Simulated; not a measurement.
# MnSe: magnetic order and moments, part 2 of 4

This session on MnSe sets out to make a base run at the listed cell, then find which magnetic order is lowest.

DFT PBE, scalar-relativistic, plane waves, PAW. Earlier steps stand in the parts before.

## (4) Start: no spin polarisation

The COD entry's cell or inner coordinates are ideal or old and differ from later refinements, so a difference from it is no clean test against experiment.

File input.yaml:

```yaml
crystal:
  lattice:
    - [0.0, 2.724, 2.724]
    - [2.724, 0.0, 2.724]
    - [2.724, 2.724, 0.0]
  atoms:
    - { symbol: Mn, position: [0.0, 0.0, 0.0] }
    - { symbol: Se, position: [0.5, 0.5, 0.5] }
basis:
  ecutwfc: 420
kpoints:
  mp_grid: { grid: [14, 14, 14] }
hamiltonian:
  xc: pbe
scf:
  occupations: { method: gaussian, width: 0.1 }
  lower_state_search: "off"
output:
  forces: true
  stress: true
  eigenvalues: true
```

The run is started by

```
> dft run input.yaml --threads 1 --pin off --max-ram 2560MiB --backend cpu --events-out ev --progress --plain --runs-dir out
```

The log of the run, shortened:

```text
Warning: RAYON_NUM_THREADS=1 ignored (pool sized by the plan → 1); use --threads N
[...]
Pseudopotentials: kind: paw
Pseudopotential: Mn, paw, valence charge 15, recommended cutoff 420 eV (normal), Mn.paw
Pseudopotential: Se, paw, valence charge 16, recommended cutoff 420 eV (normal), Se.paw
Functional definition: PBE
[...]
Crystal: 2 atoms, lattice volume = 40.425 Å³
[...]
--- Stress (GPa, compression-positive) ---
      -18.154280       0.000000       0.000000
       -0.000000     -18.154280      -0.000000
        0.000000       0.000000     -18.154280
  P = ⅓ Tr σ = -18.1543 GPa (-181.543 kbar)
--- Band table (eV; the first three rows and the last of 104) ---
  k-point 0: bands = ["-68.3883", "-37.7812", "-37.7812", "-37.7770", "-37.7770", "-37.7770", "-37.1762", "-37.1762", "-37.1762", "-3.7423", "9.2820", "9.2820", "9.2820", "9.7462", "9.7462", "9.7462", "9.8197", "9.8197", "12.4361", "19.7603"]
[...]
```

Wall time 4.1 s (1 thread of Arm Neoverse V1, shared host); peak memory 0.36 GiB.

Read-out: -4683.1344 eV/atom at zero smearing, pressure -18.15 GPa and no gap on the mesh.

## (5) Magnetic start: ferromagnetic

input.yaml, as its differences from that of step 4:

```diff
@@ -6,3 +6,3 @@
   atoms:
-    - { symbol: Mn, position: [0.0, 0.0, 0.0] }
+    - { symbol: Mn, position: [0.0, 0.0, 0.0], spin: 4.0 }
     - { symbol: Se, position: [0.5, 0.5, 0.5] }
@@ -21 +21,4 @@
   eigenvalues: true
+  populations: true
+magnetization:
+  spin_polarized: true
```

The run is started by

```
> dft run input.yaml --threads 1 --pin off --max-ram 2560MiB --backend cpu --events-out ev --progress --plain --runs-dir out
```

The log of the run:

```text
Warning: RAYON_NUM_THREADS=1 ignored (pool sized by the plan → 1); use --threads N
Engine: dft, aarch64-unknown-linux-gnu
Pseudopotentials: kind: paw
Pseudopotential: Mn, paw, valence charge 15, recommended cutoff 420 eV (normal), Mn.paw
Pseudopotential: Se, paw, valence charge 16, recommended cutoff 420 eV (normal), Se.paw
Functional definition: PBE
  parameter kappa = 0.804
  parameter beta = 0.06672455060314922
  exchange = pbe_x(kappa = kappa, mu = beta*pi^2/3)
  correlation = pbe_c(beta = beta)
Crystal: 2 atoms, lattice volume = 40.425 Å³
Basis set: ecut = 420 eV, 749 PW (Γ), exchange–correlation on 54×54×54 points (8 copies of the dense FFT grid, shifted against one another)
Bands: 22, of which v1, the nominal top of the filled ones, is band 16 counted from 1 (15 counted from 0)
Symmetry: 48 space group operations
Space group: Fm-3m (ITA 225), of the structure as read, at distance tolerance 3.4e-5 Å
Magnetic group: BNS 225.116 (UNI 1618), of the structure as read, at distance tolerance 3.4e-5 Å
k-points: 104 of 2744
Non-local potential: Mn, projectors of the file, l = 0: 3, l = 1: 2, l = 2: 3, l = 3: 1
Non-local potential: Se, projectors of the file, l = 0: 2, l = 1: 2, l = 2: 3, l = 3: 1
PAW form: soft (Blöchl's): semilocal exchange-correlation on the pseudo side does not see the compensation charge
PAW one-centre angular grid: Mn, 590 points (default); XC on 64 Gauss nodes
PAW one-centre angular grid: Se, 590 points (default); XC on 64 Gauss nodes
Initial density: superposition of atomic densities (chi_scale 0.1, normalization cell, long waves kept (reshape's long-wave potential 0.00 eV rms))
Starting moments: Σ|m| = 4 μB on 1 of 2 sites
Initial wavefunctions: pseudopotential atomic-orbital guess
Functional: x = pbe(κ = 0.804, μ = 0.2195149727645171), c = pbe(β = 0.06672455060314922)
SCF iter   1: F=—  HF=-9373.930940 eV  |F-HF|=—  |Δ(HF+E_count)|=         —  Δρ=2.78e-1 (↑1.08e-1 ↓2.78e-1)  dr2=6.73e1  dr2_m=3.20e0  M=1.872 μB ∫|m|=2.156 μB  β_m=0.30  ethr=3.10e-3  ⟨swp⟩=5.0  Hψ=18425  notcnv=0
preconditioner: auto → Kerker (q_TF=auto, 2.610 Å⁻¹)  [metal: Δε(μ)=0.003 eV  Ē_g=9.503 eV  σ=0.100 eV  W_gap=0.02  n_scr=14 (ndim 8)  ℏωp=21.1 eV  f_vac=0.000  D(μ)=6.02/eV (n_scr^D=112)]
spin=Collinear: Kerker preconditioning applied to the charge; magnetization (m = ρ↑ − ρ↓) channel mixes plain (no charge-response kernel on spin).
SCF iter   2: F=—  HF=-9369.124369 eV  |F-HF|=—  |Δ(HF+E_count)|=    4.81e0  Δρ=6.12e-2 (↑4.08e-2 ↓6.12e-2)  dr2=2.04e0  dr2_m=1.34e-1  M=4.482 μB ∫|m|=4.484 μB  β_m=0.30  ethr=3.10e-3  ⟨swp⟩=3.9  Hψ=12587  notcnv=0  defer=310
Mixer restart at iter 2: flushing history
spin-set hold released at iteration 2 (the charge has settled, or the pull on large starting moments outlasts its swing): the magnetisation degrees of freedom join the quasi-Newton model from the next iteration; the mixer history was flushed
SCF iter   3: F=—  HF=-9368.530275 eV  |F-HF|=—  |Δ(HF+E_count)|=   5.94e-1  Δρ=3.38e-2 (↑1.75e-2 ↓3.38e-2)  dr2=2.29e-1  dr2_m=1.53e-1  M=4.484 μB ∫|m|=4.487 μB  β_m=0.39  ethr=3.10e-3  ⟨swp⟩=3.0  Hψ=10348  notcnv=0  defer=301
SCF iter   4: F=—  HF=-9368.511511 eV  |F-HF|=—  |Δ(HF+E_count)|=   1.88e-2  Δρ=1.78e-2 (↑1.57e-2 ↓1.78e-2)  dr2=4.83e-2  dr2_m=8.51e-2  M=4.555 μB ∫|m|=4.558 μB  β_m=0.70  ethr=7.38e-4  ⟨swp⟩=2.7  Hψ=10068  notcnv=0  defer=295
SCF iter   5: F=—  HF=-9368.548979 eV  |F-HF|=—  |Δ(HF+E_count)|=   3.75e-2  Δρ=4.07e-3 (↑1.95e-3 ↓4.07e-3)  dr2=1.28e-2  dr2_m=2.00e-3  M=4.729 μB ∫|m|=4.734 μB  β_m=0.85  ethr=1.56e-4  ⟨swp⟩=2.3  Hψ=8761  notcnv=0  defer=295
SCF iter   6: F=—  HF=-9368.547522 eV  |F-HF|=—  |Δ(HF+E_count)|=   1.46e-3  Δρ=2.58e-3 (↑1.08e-3 ↓2.58e-3)  dr2=2.77e-3  dr2_m=3.88e-4  M=4.723 μB ∫|m|=4.728 μB  β_m=0.87  ethr=4.12e-5  ⟨swp⟩=2.0  Hψ=6099  notcnv=0  defer=295
SCF iter   7: F=—  HF=-9368.547373 eV  |F-HF|=—  |Δ(HF+E_count)|=   1.48e-4  Δρ=6.05e-4 (↑3.84e-4 ↓6.05e-4)  dr2=2.55e-4  dr2_m=8.60e-6  M=4.720 μB ∫|m|=4.725 μB  β_m=0.93  ethr=8.93e-6  ⟨swp⟩=2.0  Hψ=5639  notcnv=0  defer=295
SCF iter   8: F=—  HF=-9368.547372 eV  |F-HF|=—  |Δ(HF+E_count)|=   9.63e-7  Δρ=1.95e-4 (↑1.95e-4 ↓1.53e-4)  dr2=3.41e-5  dr2_m=6.26e-6  M=4.721 μB ∫|m|=4.726 μB  β_m=0.81  ethr=8.24e-7  ⟨swp⟩=2.0  Hψ=7006  notcnv=0  defer=294
SCF iter   9: F=—  HF=-9368.547371 eV  |F-HF|=—  |Δ(HF+E_count)|=   1.68e-6  Δρ=4.38e-5 (↑3.61e-5 ↓4.38e-5)  dr2=3.17e-6  dr2_m=4.44e-8  M=4.721 μB ∫|m|=4.726 μB  β_m=0.91  ethr=1.10e-7  ⟨swp⟩=2.0  Hψ=7173  notcnv=0  defer=294
SCF iter  10: F=—  HF=-9368.547372 eV  |F-HF|=—  |Δ(HF+E_count)|=   1.25e-6  Δρ=1.05e-5 (↑7.72e-6 ↓1.05e-5)  dr2=1.48e-7  dr2_m=6.55e-9  M=4.721 μB ∫|m|=4.726 μB  β_m=0.95  ethr=1.02e-8  ⟨swp⟩=2.0  Hψ=5668  notcnv=0  defer=294
SCF iter  11: F=-9368.547372 eV  HF=-9368.547372 eV  |F-HF|=1.19e-9  |Δ(HF+E_count)|=   1.03e-7  Δρ=4.06e-6 (↑1.82e-6 ↓4.06e-6)  dr2=1.17e-8  dr2_m=1.76e-9  M=4.721 μB ∫|m|=4.726 μB  ethr=3.23e-10  ⟨swp⟩=6.8  Hψ=20025  notcnv=0
SCF 1 converged in 11 iterations: F = -9368.547372 eV  dr2 = 1.17e-8
SCF converged after 11 iterations
Magnetization: 4.7205 μB (17.8603 up, 13.1397 down)
Absolute magnetization: 4.7207 μB (∫|ρ↑−ρ↓|, with the PAW one-centre terms)
Spin contamination: 0.0366 ħ² per cell (⟨S²⟩ above its minimum at these occupations)
Per-site moments (μB) at R_I (Å): [(4.275659727195332, 1.1236500000000003), (0.1145008348013504, 1.1236500000000003)]
Free energy (F): -9368.547372 eV
Harris-Foulkes:  -9368.547372 eV  (|F-HF|=1.19e-9)
Internal energy: -9368.542124 eV  (E = F + TS)
E sigma→0 (E₀):  -9368.544748 eV
Entropy (-TS):   -0.005248 eV (-2.624 meV/atom)
Fermi energy:    11.107442 eV
--- Per-component energies (eV) ---
  E_band       = -650.146631
  E_kinetic    = 417.722160
  E_local      = -4413.562398  (includes V_loc(G=0)·N_el)
  E_nonlocal   = -343.036462
  E_hartree    = 2009.758868
  E_xc         = -214.989728
  E_vxc        = -239.810989  (∫ρ·V_xc dr)
  E_paw        = -3218.720445  (= ΣΔE_a)
  E_vpaw       = -90.973492  (= ΣTr[D̂ρ^β])
  E_aug_tail   = -0.000546  (compensation charges beyond the density's cutoff)
  E_ewald      = -3605.713574
  E_smearing   = -0.005248  (= −TS)
  E_closure    = 0.000000  (closes the sum)
  Σ components = -9368.547372   (vs F -9368.547372, Δ=0.00e0)
--- Forces (eV/Å), atoms counted from 1 ---
  atom   1  Mn    -0.00000000    -0.00000000    -0.00000000
  atom   2  Se    -0.00000000     0.00000000     0.00000000
  max |Σ_I F_I| component: 3.42e-30 eV/Å
--- Stress (GPa, compression-positive) ---
       -1.615237      -0.000000      -0.000000
        0.000000      -1.615237      -0.000000
        0.000000      -0.000000      -1.615237
  P = ⅓ Tr σ = -1.6152 GPa (-16.152 kbar)
--- Band table (eV; the first three rows and the last of 208) ---
  k-point 0 ↑: bands = ["-70.9490", "-39.7005", "-39.7005", "-39.7005", "-36.8396", "-36.8396", "-36.8333", "-36.8333", "-36.8333", "-3.4168", "7.6470", "7.6470", "7.6470", "7.7370", "7.7370", "9.6152", "9.6152", "9.6152", "12.0967", "19.3644", "19.3644", "19.3644"]
  k-point 1 ↑: bands = ["-70.9490", "-39.7007", "-39.7005", "-39.7005", "-36.8396", "-36.8396", "-36.8333", "-36.8333", "-36.8333", "-3.3710", "7.5773", "7.6025", "7.6025", "7.6887", "7.6887", "9.1999", "9.7460", "9.7460", "12.5693", "18.7523", "19.3374", "19.3374"]
  k-point 2 ↑: bands = ["-70.9490", "-39.7013", "-39.7007", "-39.7007", "-36.8395", "-36.8395", "-36.8332", "-36.8332", "-36.8332", "-3.2381", "7.2474", "7.3571", "7.3571", "7.7298", "7.7298", "8.5908", "10.0601", "10.0601", "13.4223", "17.9967", "18.9404", "18.9404"]
  k-point 103 ↓: bands = ["-66.3365", "-36.8154", "-36.8148", "-36.8105", "-36.8103", "-36.8100", "-35.1766", "-35.1759", "-35.1738", "-1.8725", "6.3838", "6.8352", "7.2129", "11.7806", "12.0319", "12.1219", "12.3172", "12.3729", "15.9760", "18.4075", "18.5149", "19.2731"]
--- Löwdin populations: 2 sites ---
  site symbol       q [e]    m [muB]
     0     Mn     14.0173     4.4824
     1     Se     16.8367     0.2003
  spilling = 0.004709 (of n_electrons = 31.000000)
```

Wall time 14 s (1 thread of Arm Neoverse V1, shared host); peak memory 0.42 GiB.

This run gives -4684.2724 eV/atom at zero smearing, pressure -1.62 GPa and no gap on the mesh. Site moments in spheres: Mn +4.28, Se +0.11 μB; cell moment 4.72 μB.

## (6) Start: large parallel starting moments

input.yaml, as its differences from that of step 5:

```diff
@@ -6,3 +6,3 @@
   atoms:
-    - { symbol: Mn, position: [0.0, 0.0, 0.0], spin: 4.0 }
+    - { symbol: Mn, position: [0.0, 0.0, 0.0], spin: 5.0 }
     - { symbol: Se, position: [0.5, 0.5, 0.5] }
```

The run is started by

```
> dft run input.yaml --threads 1 --pin off --max-ram 2560MiB --backend cpu --events-out ev --progress --plain --runs-dir out
```

The log of the run:

```text
Warning: RAYON_NUM_THREADS=1 ignored (pool sized by the plan → 1); use --threads N
Engine: dft, aarch64-unknown-linux-gnu
Pseudopotentials: kind: paw
Pseudopotential: Mn, paw, valence charge 15, recommended cutoff 420 eV (normal), Mn.paw
Pseudopotential: Se, paw, valence charge 16, recommended cutoff 420 eV (normal), Se.paw
Functional definition: PBE
  parameter kappa = 0.804
  parameter beta = 0.06672455060314922
  exchange = pbe_x(kappa = kappa, mu = beta*pi^2/3)
  correlation = pbe_c(beta = beta)
Crystal: 2 atoms, lattice volume = 40.425 Å³
Basis set: ecut = 420 eV, 749 PW (Γ), exchange–correlation on 54×54×54 points (8 copies of the dense FFT grid, shifted against one another)
Bands: 22, of which v1, the nominal top of the filled ones, is band 16 counted from 1 (15 counted from 0)
Symmetry: 48 space group operations
Space group: Fm-3m (ITA 225), of the structure as read, at distance tolerance 3.4e-5 Å
Magnetic group: BNS 225.116 (UNI 1618), of the structure as read, at distance tolerance 3.4e-5 Å
k-points: 104 of 2744
Non-local potential: Mn, projectors of the file, l = 0: 3, l = 1: 2, l = 2: 3, l = 3: 1
Non-local potential: Se, projectors of the file, l = 0: 2, l = 1: 2, l = 2: 3, l = 3: 1
PAW form: soft (Blöchl's): semilocal exchange-correlation on the pseudo side does not see the compensation charge
PAW one-centre angular grid: Mn, 590 points (default); XC on 64 Gauss nodes
PAW one-centre angular grid: Se, 590 points (default); XC on 64 Gauss nodes
Initial density: superposition of atomic densities (chi_scale 0.1, normalization cell, long waves kept (reshape's long-wave potential 0.00 eV rms))
Starting moments: Σ|m| = 5 μB on 1 of 2 sites
Initial wavefunctions: pseudopotential atomic-orbital guess
Functional: x = pbe(κ = 0.804, μ = 0.2195149727645171), c = pbe(β = 0.06672455060314922)
SCF iter   1: F=—  HF=-9372.822168 eV  |F-HF|=—  |Δ(HF+E_count)|=         —  Δρ=2.67e-1 (↑6.94e-2 ↓2.67e-1)  dr2=4.79e1  dr2_m=4.57e0  M=2.514 μB ∫|m|=2.750 μB  β_m=0.30  ethr=3.10e-3  ⟨swp⟩=5.0  Hψ=18423  notcnv=0
preconditioner: auto → Kerker (q_TF=auto, 2.610 Å⁻¹)  [metal: Δε(μ)=0.005 eV  Ē_g=9.609 eV  σ=0.100 eV  W_gap=0.03  n_scr=14 (ndim 8)  ℏωp=21.1 eV  f_vac=0.000  D(μ)=6.30/eV (n_scr^D=112)]
spin=Collinear: Kerker preconditioning applied to the charge; magnetization (m = ρ↑ − ρ↓) channel mixes plain (no charge-response kernel on spin).
SCF iter   2: F=—  HF=-9368.835619 eV  |F-HF|=—  |Δ(HF+E_count)|=    3.99e0  Δρ=5.05e-2 (↑5.05e-2 ↓1.69e-2)  dr2=6.55e-1  dr2_m=1.82e-1  M=4.722 μB ∫|m|=4.725 μB  β_m=0.30  ethr=3.10e-3  ⟨swp⟩=3.7  Hψ=12026  notcnv=0  defer=271
Mixer restart at iter 2: flushing history
spin-set hold released at iteration 2 (the charge has settled, or the pull on large starting moments outlasts its swing): the magnetisation degrees of freedom join the quasi-Newton model from the next iteration; the mixer history was flushed
SCF iter   3: F=—  HF=-9368.577600 eV  |F-HF|=—  |Δ(HF+E_count)|=   2.58e-1  Δρ=2.38e-2 (↑2.38e-2 ↓1.34e-2)  dr2=1.54e-1  dr2_m=6.07e-2  M=4.687 μB ∫|m|=4.691 μB  β_m=0.43  ethr=2.11e-3  ⟨swp⟩=3.0  Hψ=9048  notcnv=0  defer=304
SCF iter   4: F=—  HF=-9368.542368 eV  |F-HF|=—  |Δ(HF+E_count)|=   3.52e-2  Δρ=8.23e-3 (↑8.23e-3 ↓7.30e-3)  dr2=4.32e-2  dr2_m=7.07e-3  M=4.689 μB ∫|m|=4.693 μB  β_m=0.68  ethr=4.96e-4  ⟨swp⟩=2.5  Hψ=9504  notcnv=0  defer=300
SCF iter   5: F=—  HF=-9368.547569 eV  |F-HF|=—  |Δ(HF+E_count)|=   5.20e-3  Δρ=2.76e-3 (↑1.68e-3 ↓2.76e-3)  dr2=5.69e-3  dr2_m=2.74e-4  M=4.722 μB ∫|m|=4.727 μB  β_m=0.84  ethr=1.39e-4  ⟨swp⟩=2.3  Hψ=8071  notcnv=0  defer=300
SCF iter   6: F=—  HF=-9368.547374 eV  |F-HF|=—  |Δ(HF+E_count)|=   1.95e-4  Δρ=9.96e-4 (↑6.55e-4 ↓9.96e-4)  dr2=9.75e-4  dr2_m=2.43e-5  M=4.717 μB ∫|m|=4.723 μB  β_m=0.90  ethr=1.84e-5  ⟨swp⟩=2.1  Hψ=5934  notcnv=0  defer=300
SCF iter   7: F=—  HF=-9368.547342 eV  |F-HF|=—  |Δ(HF+E_count)|=   3.20e-5  Δρ=2.53e-4 (↑2.35e-4 ↓2.53e-4)  dr2=1.05e-4  dr2_m=3.40e-7  M=4.720 μB ∫|m|=4.725 μB  β_m=0.95  ethr=3.14e-6  ⟨swp⟩=2.3  Hψ=6982  notcnv=0  defer=300
SCF iter   8: F=—  HF=-9368.547378 eV  |F-HF|=—  |Δ(HF+E_count)|=   3.57e-5  Δρ=8.30e-5 (↑8.30e-5 ↓7.36e-5)  dr2=7.49e-6  dr2_m=5.75e-8  M=4.720 μB ∫|m|=4.725 μB  β_m=0.82  ethr=3.40e-7  ⟨swp⟩=2.0  Hψ=7019  notcnv=0  defer=300
SCF iter   9: F=—  HF=-9368.547371 eV  |F-HF|=—  |Δ(HF+E_count)|=   6.35e-6  Δρ=3.77e-5 (↑2.40e-5 ↓3.77e-5)  dr2=1.08e-6  dr2_m=1.15e-7  M=4.721 μB ∫|m|=4.726 μB  β_m=0.91  ethr=2.42e-8  ⟨swp⟩=2.0  Hψ=7093  notcnv=0  defer=300
iter 10 met the thresholds in force, and the SCF goes on: an eigenvalue changes by 0.77 meV, over its tolerance of 0.50 meV (output.eigenvalues, Limitations)
SCF iter  10: F=-9368.547372 eV  HF=-9368.547372 eV  |F-HF|=2.55e-8  |Δ(HF+E_count)|=   5.74e-7  Δρ=9.28e-6 (↑9.28e-6 ↓5.74e-6)  dr2=4.08e-8  dr2_m=7.76e-9  M=4.721 μB ∫|m|=4.726 μB  β_m=0.96  ethr=3.23e-10  ⟨swp⟩=5.7  Hψ=20795  notcnv=0
SCF iter  11: F=-9368.547372 eV  HF=-9368.547372 eV  |F-HF|=8.35e-10  |Δ(HF+E_count)|=   3.41e-8  Δρ=1.69e-6 (↑1.06e-6 ↓1.69e-6)  dr2=3.67e-9  dr2_m=8.19e-11  M=4.721 μB ∫|m|=4.726 μB  ethr=1.32e-10  ⟨swp⟩=2.5  Hψ=14670  notcnv=0
SCF 1 converged in 11 iterations: F = -9368.547372 eV  dr2 = 3.67e-9
SCF converged after 11 iterations
an eigenvalue changed by more than its tolerance at an iteration that met the thresholds in force, so the SCF went on 1 time: the last check found none over its tolerance
Magnetization: 4.7205 μB (17.8603 up, 13.1397 down)
Absolute magnetization: 4.7207 μB (∫|ρ↑−ρ↓|, with the PAW one-centre terms)
Spin contamination: 0.0366 ħ² per cell (⟨S²⟩ above its minimum at these occupations)
Per-site moments (μB) at R_I (Å): [(4.275654729437685, 1.1236500000000003), (0.11450250601695423, 1.1236500000000003)]
Free energy (F): -9368.547372 eV
Harris-Foulkes:  -9368.547372 eV  (|F-HF|=8.35e-10)
Internal energy: -9368.542124 eV  (E = F + TS)
E sigma→0 (E₀):  -9368.544748 eV
Entropy (-TS):   -0.005248 eV (-2.624 meV/atom)
Fermi energy:    11.107459 eV
--- Per-component energies (eV) ---
  E_band       = -650.146734
  E_kinetic    = 417.722244
  E_local      = -4413.561578  (includes V_loc(G=0)·N_el)
  E_nonlocal   = -343.037089
  E_hartree    = 2009.758267
  E_xc         = -214.989821
  E_vxc        = -239.811105  (∫ρ·V_xc dr)
  E_paw        = -3218.720028  (= ΣΔE_a)
  E_vpaw       = -90.973261  (= ΣTr[D̂ρ^β])
  E_aug_tail   = -0.000546  (compensation charges beyond the density's cutoff)
  E_ewald      = -3605.713574
  E_smearing   = -0.005248  (= −TS)
  E_closure    = 0.000000  (closes the sum)
  Σ components = -9368.547372   (vs F -9368.547372, Δ=0.00e0)
--- Forces (eV/Å), atoms counted from 1 ---
  atom   1  Mn    -0.00000000     0.00000000     0.00000000
  atom   2  Se    -0.00000000     0.00000000     0.00000000
  max |Σ_I F_I| component: 3.29e-30 eV/Å
--- Stress (GPa, compression-positive) ---
       -1.615380       0.000000      -0.000000
       -0.000000      -1.615380       0.000000
        0.000000      -0.000000      -1.615380
  P = ⅓ Tr σ = -1.6154 GPa (-16.154 kbar)
--- Band table (eV; the first three rows and the last of 208) ---
  k-point 0 ↑: bands = ["-70.9489", "-39.7004", "-39.7004", "-39.7004", "-36.8397", "-36.8397", "-36.8334", "-36.8334", "-36.8334", "-3.4168", "7.6471", "7.6471", "7.6471", "7.7370", "7.7370", "9.6152", "9.6152", "9.6152", "12.0967", "19.3644", "19.3644", "19.3644"]
  k-point 1 ↑: bands = ["-70.9489", "-39.7006", "-39.7005", "-39.7005", "-36.8397", "-36.8397", "-36.8334", "-36.8333", "-36.8333", "-3.3710", "7.5773", "7.6026", "7.6026", "7.6888", "7.6888", "9.1999", "9.7460", "9.7460", "12.5693", "18.7523", "19.3374", "19.3374"]
  k-point 2 ↑: bands = ["-70.9489", "-39.7012", "-39.7006", "-39.7006", "-36.8396", "-36.8396", "-36.8333", "-36.8333", "-36.8333", "-3.2381", "7.2474", "7.3572", "7.3572", "7.7299", "7.7299", "8.5908", "10.0601", "10.0601", "13.4223", "17.9967", "18.9405", "18.9405"]
  k-point 103 ↓: bands = ["-66.3365", "-36.8155", "-36.8149", "-36.8106", "-36.8104", "-36.8100", "-35.1766", "-35.1759", "-35.1738", "-1.8725", "6.3838", "6.8352", "7.2129", "11.7807", "12.0319", "12.1219", "12.3172", "12.3729", "15.9760", "18.4075", "18.5149", "19.2731"]
--- Löwdin populations: 2 sites ---
  site symbol       q [e]    m [muB]
     0     Mn     14.0173     4.4824
     1     Se     16.8367     0.2003
  spilling = 0.004709 (of n_electrons = 31.000000)
```

Wall time 16 s (1 thread of Arm Neoverse V1, shared host); peak memory 0.42 GiB.

Result: -4684.2724 eV/atom at zero smearing, pressure -1.62 GPa and no gap on the mesh. Site moments in spheres: Mn +4.28, Se +0.11 μB; cell moment 4.72 μB.

(Part 2 of 4 ends here.)
